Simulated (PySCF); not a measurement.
# Po⁷²⁺, At⁷³⁺, Rn⁷⁴⁺: ionisation energies with spin-orbit coupling

Aim: the ionisation energy of these ions from differences of total energies, at each level of theory, and how far each lands from the tabulated value where there is one.

Program: PySCF 2.14.0. Level of theory: two-component X2C-1e, generalised determinants. These are calculated values, not measurements, unless marked.

## (1) The system

```
Elements                                  : polonium (Z = 84), astatine (Z = 85), radon (Z = 86)
Basis                                     : one for each species, given in its step
Hamiltonian                               : two-component X2C-1e, Gaussian nucleus, no Breit or QED terms; spin-orbit coupling, run by run: off; screened by Boettger's factors
Core shells frozen in the correlated runs : 1s2 (for Po⁷²⁺)
State 1                                   : Po⁷²⁺: [Ne] 3s2
State 2                                   : At⁷³⁺: [Ne] 3s2
State 3                                   : Rn⁷⁴⁺: [Ne] 3s2
Needed too, but not shown                 : Po⁷³⁺ [Ne] 3s1 (2S), At⁷⁴⁺ [Ne] 3s1 (2S), Rn⁷⁵⁺ [Ne] 3s1 (2S)
Methods                                   : GHF, GMP2
```

The outer shells:

Po72+ [Ne] 3s2
```
[Ne] core
3s [↑↓]
```

At73+ [Ne] 3s2
```
[Ne] core
3s [↑↓]
```

Rn74+ [Ne] 3s2
```
[Ne] core
3s [↑↓]
```

All steps ran in one process of a driver on top of PySCF, which takes the settings above as its task.

The integrals over 107 functions and the set-up took 0.52 s of CPU time.

## (2) Po⁷²⁺

Basis: an even-tempered Gaussian basis (17 s from 27 bohr⁻², ratio 2.4; 14 p from 35 bohr⁻², ratio 2.4; 4 d from 110 bohr⁻², ratio 2.6; 4 f from 170 bohr⁻², ratio 2.6).

**GHF (spin-free)**

What it wrote:

```text
cycle= 1 E= -15389.0659161399  delta_E= -1.54e+04  |FDS-SDF|= 0.0415
cycle= 2 E= -15389.0659739440  delta_E= -5.78e-05  |FDS-SDF|= 0.00163
cycle= 3 E= -15389.0659739935  delta_E= -4.94e-08  |FDS-SDF|= 1.31e-05
cycle= 4 E= -15389.0659739935  delta_E= 0  |FDS-SDF|= 1.82e-07
```

CPU time 2.9 s on a shared host, the integrals not counted.

Occupied spinors (without spin-orbit coupling the j labels only name the start):

```
spinor shell  electrons  mean energy (eV)  weight of the nominal j  rms radius (bohr)
       1s1/2          2         -100404.6                    1.000             0.0175
       2s1/2          2          -23442.7                    1.000             0.0695
       2p1/2          2          -20984.5                    0.663             0.0643
       2p3/2          4          -20984.5                    0.831             0.0643
       3s1/2          2           -9561.3                    1.000              0.167
```

M_J = 0, ⟨J²⟩ = 0.000, ⟨L²⟩ = 0.000, ⟨S²⟩ = 0.000.

**GMP2 (spin-free)**

No log was kept for this step.

CPU time 2.1 s on a shared host, the integrals not counted.

With 10 electrons correlated and 46 very high virtual spinors dropped, the MP2 correlation energy is -0.48854 hartree. Largest pairs: 2p1/2-2p3/2 -0.1055, 2p3/2-2p3/2 -0.1044, 3s1/2-3s1/2 -0.0879, 2p3/2-3s1/2 -0.0480, 2p3/2-2s1/2 -0.0467.

**GHF (screened spin-orbit)**

What it wrote:

```text
cycle= 1 E= -15424.0418726645  delta_E= -1.54e+04  |FDS-SDF|= 0.825
cycle= 2 E= -15424.0530981093  delta_E= -0.0112  |FDS-SDF|= 0.0158
cycle= 3 E= -15424.0531038932  delta_E= -5.78e-06  |FDS-SDF|= 9.31e-05
cycle= 4 E= -15424.0531038935  delta_E= -2.55e-10  |FDS-SDF|= 2e-06
```

CPU time 2.9 s on a shared host, the integrals not counted.

Occupied spinors:

```
spinor shell  electrons  mean energy (eV)  weight of the nominal j  rms radius (bohr)
       1s1/2          2         -100371.6                    1.000             0.0175
       2s1/2          2          -23434.5                    1.000             0.0695
       2p1/2          2          -22824.6                    1.000             0.0586
       2p3/2          4          -20293.6                    1.000             0.0667
       3s1/2          2           -9559.9                    1.000              0.167
```

M_J = 0, ⟨J²⟩ = 0.000, ⟨L²⟩ = 0.062, ⟨S²⟩ = 0.062.

**GMP2 (screened spin-orbit)**

No log was kept for this step.

CPU time 0.48 s on a shared host, the integrals not counted.

With 10 electrons correlated and 46 very high virtual spinors dropped, the MP2 correlation energy is -0.51580 hartree. Largest pairs: 3s1/2-3s1/2 -0.1144, 2p1/2-2p3/2 -0.1079, 2p3/2-2p3/2 -0.1011, 2p3/2-3s1/2 -0.0508, 2p3/2-2s1/2 -0.0459.

## (3) At⁷³⁺: the ladder of methods

Basis: an even-tempered Gaussian basis (17 s from 28 bohr⁻², ratio 2.4; 14 p from 36 bohr⁻², ratio 2.4; 4 d from 120 bohr⁻², ratio 2.6; 4 f from 170 bohr⁻², ratio 2.6).

**GHF (spin-free)**

What it wrote:

```text
cycle= 1 E= -15810.0318091843  delta_E= -1.58e+04  |FDS-SDF|= 0.0442
cycle= 2 E= -15810.0318728544  delta_E= -6.37e-05  |FDS-SDF|= 0.00172
cycle= 3 E= -15810.0318729081  delta_E= -5.37e-08  |FDS-SDF|= 1.39e-05
cycle= 4 E= -15810.0318729081  delta_E= -9.09e-12  |FDS-SDF|= 1.89e-07
```

CPU time 3.5 s on a shared host, the integrals not counted.

Occupied spinors (without spin-orbit coupling the j labels only name the start):

```
spinor shell  electrons  mean energy (eV)  weight of the nominal j  rms radius (bohr)
       1s1/2          2         -103202.0                    1.000             0.0172
       2s1/2          2          -24144.8                    1.000             0.0683
       2p3/2          4          -21562.6                    0.835             0.0634
       2p1/2          2          -21562.6                    0.669             0.0634
       3s1/2          2           -9846.0                    1.000              0.164
```

M_J = 0, ⟨J²⟩ = 0.000, ⟨L²⟩ = 0.000, ⟨S²⟩ = 0.000.

**GMP2 (spin-free)**

This step left no log, only its results.

CPU time 2 s on a shared host, the integrals not counted.

With 10 electrons correlated and 46 very high virtual spinors dropped, the MP2 correlation energy is -0.48859 hartree. Largest pairs: 2p1/2-2p3/2 -0.1059, 2p3/2-2p3/2 -0.1047, 3s1/2-3s1/2 -0.0861, 2p3/2-3s1/2 -0.0483, 2p3/2-2s1/2 -0.0470.

**GHF (screened spin-orbit)**

What it wrote:

```text
cycle= 1 E= -15847.9263556289  delta_E= -1.58e+04  |FDS-SDF|= 0.864
cycle= 2 E= -15847.9383120830  delta_E= -0.012  |FDS-SDF|= 0.0164
cycle= 3 E= -15847.9383181071  delta_E= -6.02e-06  |FDS-SDF|= 9.76e-05
cycle= 4 E= -15847.9383181074  delta_E= -2.78e-10  |FDS-SDF|= 2.07e-06
```

It used 3.3 s of CPU time after the integrals (shared host).

Occupied spinors:

```
spinor shell  electrons  mean energy (eV)  weight of the nominal j  rms radius (bohr)
       1s1/2          2         -103166.5                    1.000             0.0172
       2s1/2          2          -24135.9                    1.000             0.0684
       2p1/2          2          -23513.5                    1.000             0.0576
       2p3/2          4          -20835.5                    1.000             0.0658
       3s1/2          2           -9844.5                    1.000              0.164
```

M_J = 0, ⟨J²⟩ = 0.000, ⟨L²⟩ = 0.065, ⟨S²⟩ = 0.065.

**GMP2 (screened spin-orbit)**

The driver printed no log here.

It used 0.45 s of CPU time after the integrals (shared host).

With 10 electrons correlated and 46 very high virtual spinors dropped, the MP2 correlation energy is -0.51696 hartree. Largest pairs: 3s1/2-3s1/2 -0.1136, 2p1/2-2p3/2 -0.1083, 2p3/2-2p3/2 -0.1013, 2p3/2-3s1/2 -0.0512, 2p3/2-2s1/2 -0.0461.

## (4) Rn⁷⁴⁺

Basis: an even-tempered Gaussian basis (17 s from 28 bohr⁻², ratio 2.4; 14 p from 37 bohr⁻², ratio 2.4; 4 d from 120 bohr⁻², ratio 2.6; 4 f from 180 bohr⁻², ratio 2.6).

**GHF (spin-free)**

What it wrote:

```text
cycle= 1 E= -16238.4198577510  delta_E= -1.62e+04  |FDS-SDF|= 0.047
cycle= 2 E= -16238.4199278142  delta_E= -7.01e-05  |FDS-SDF|= 0.00182
cycle= 3 E= -16238.4199278725  delta_E= -5.83e-08  |FDS-SDF|= 1.47e-05
cycle= 4 E= -16238.4199278725  delta_E= 7.28e-12  |FDS-SDF|= 1.96e-07
```

It used 2.9 s of CPU time after the integrals (shared host).

Occupied spinors (without spin-orbit coupling the j labels only name the start):

```
spinor shell  electrons  mean energy (eV)  weight of the nominal j  rms radius (bohr)
       1s1/2          2         -106050.9                    1.000             0.0169
       2s1/2          2          -24861.3                    1.000             0.0672
       2p1/2          2          -22149.5                    0.679             0.0625
       2p3/2          4          -22149.5                    0.839             0.0625
       3s1/2          2          -10136.3                    1.000              0.161
```

M_J = 0, ⟨J²⟩ = 0.000, ⟨L²⟩ = 0.000, ⟨S²⟩ = 0.000.

**GMP2 (spin-free)**

No log was kept for this step.

It used 2.2 s of CPU time after the integrals (shared host).

With 10 electrons correlated and 44 very high virtual spinors dropped, the MP2 correlation energy is -0.48995 hartree. Largest pairs: 2p1/2-2p3/2 -0.1063, 2p3/2-2p3/2 -0.1050, 3s1/2-3s1/2 -0.0856, 2p3/2-3s1/2 -0.0487, 2p3/2-2s1/2 -0.0473.

**GHF (screened spin-orbit)**

What it wrote:

```text
cycle= 1 E= -16279.4490335626  delta_E= -1.63e+04  |FDS-SDF|= 0.904
cycle= 2 E= -16279.4617648354  delta_E= -0.0127  |FDS-SDF|= 0.017
cycle= 3 E= -16279.4617711102  delta_E= -6.27e-06  |FDS-SDF|= 0.000102
cycle= 4 E= -16279.4617711105  delta_E= -2.8e-10  |FDS-SDF|= 2.14e-06
```

It used 4 s of CPU time after the integrals (shared host).

Occupied spinors:

```
spinor shell  electrons  mean energy (eV)  weight of the nominal j  rms radius (bohr)
       1s1/2          2         -106012.7                    1.000             0.0169
       2s1/2          2          -24851.8                    1.000             0.0672
       2p1/2          2          -24217.1                    1.000             0.0566
       2p3/2          4          -21384.8                    1.000             0.0649
       3s1/2          2          -10134.6                    1.000              0.161
```

M_J = 0, ⟨J²⟩ = 0.000, ⟨L²⟩ = 0.069, ⟨S²⟩ = 0.069.

**GMP2 (screened spin-orbit)**

This step left no log, only its results.

It used 0.96 s of CPU time after the integrals (shared host).

With 10 electrons correlated and 44 very high virtual spinors dropped, the MP2 correlation energy is -0.51947 hartree. Largest pairs: 3s1/2-3s1/2 -0.1142, 2p1/2-2p3/2 -0.1086, 2p3/2-2p3/2 -0.1016, 2p3/2-3s1/2 -0.0517, 2p3/2-2s1/2 -0.0463.

## (5) The energy differences

Ionisation energy: Po⁷²⁺ [Ne] 3s2 → Po⁷³⁺ [Ne] 3s1 [3s1/2^1, M_J = 1/2].

```
                    method  value (eV)  less the reference (eV)
           GHF (spin-free)      9561.0                    +11.0
          GMP2 (spin-free)      9564.2                    +14.2
 GHF (screened spin-orbit)      9559.6                     +9.6
GMP2 (screened spin-orbit)      9563.5                    +13.5
```

Reference: 9550 ± 70 eV (theoretical estimate listed by NIST; NIST Atomic Spectra Database, ionization energies). For this ion Breit and QED terms and the two-electron picture change, all absent here, are large against electron correlation. The spin-free rows have the spin-orbit operator switched off.

Ionisation energy: At⁷³⁺ [Ne] 3s2 → At⁷⁴⁺ [Ne] 3s1 [3s1/2^1, M_J = 1/2].

```
                    method  value (eV)  less the reference (eV)
           GHF (spin-free)      9845.7                    +15.7
          GMP2 (spin-free)      9848.9                    +18.9
 GHF (screened spin-orbit)      9844.2                    +14.2
GMP2 (screened spin-orbit)      9848.1                    +18.1
```

Reference: 9830 ± 90 eV (theoretical estimate listed by NIST; NIST Atomic Spectra Database, ionization energies). For this ion Breit and QED terms and the two-electron picture change, all absent here, are large against electron correlation. The spin-free rows have the spin-orbit operator switched off.

Ionisation energy: Rn⁷⁴⁺ [Ne] 3s2 → Rn⁷⁵⁺ [Ne] 3s1 [3s1/2^1, M_J = 1/2].

```
                    method  value (eV)  less the reference (eV)
           GHF (spin-free)     10136.0                    +16.0
          GMP2 (spin-free)     10139.2                    +19.2
 GHF (screened spin-orbit)     10134.3                    +14.3
GMP2 (screened spin-orbit)     10138.3                    +18.3
```

Reference: 10120 ± 90 eV (theoretical estimate listed by NIST; NIST Atomic Spectra Database, ionization energies). For this ion Breit and QED terms and the two-electron picture change, all absent here, are large against electron correlation. The spin-free rows have the spin-orbit operator switched off.

The differences also use runs on Po⁷³⁺ [Ne] 3s1 (2S), At⁷⁴⁺ [Ne] 3s1 (2S), Rn⁷⁵⁺ [Ne] 3s1 (2S), which are not shown here.

## (6) Summary of results

| quantity | value |
| --- | --- |
| ionisation energy, Po⁷²⁺ | GHF (spin-free) 9561.0, GMP2 (screened spin-orbit) 9563.5 eV; reference 9550 ± 70 |
| ionisation energy, At⁷³⁺ | GHF (spin-free) 9845.7, GMP2 (screened spin-orbit) 9848.1 eV; reference 9830 ± 90 |
| ionisation energy, Rn⁷⁴⁺ | GHF (spin-free) 10136.0, GMP2 (screened spin-orbit) 10138.3 eV; reference 10120 ± 90 |

**Reading.** For the first difference the methods span 4.660 eV, from GHF (screened spin-orbit) (9559.6) to GMP2 (spin-free) (9564.2). The reference is uncertain or not like for like (spin-orbit coupling or other relativistic terms), so no ranking of close methods is drawn. Spin-orbit coupling moves the first difference by -0.725 eV at GMP2. The basis is finite, and no extrapolation was made.
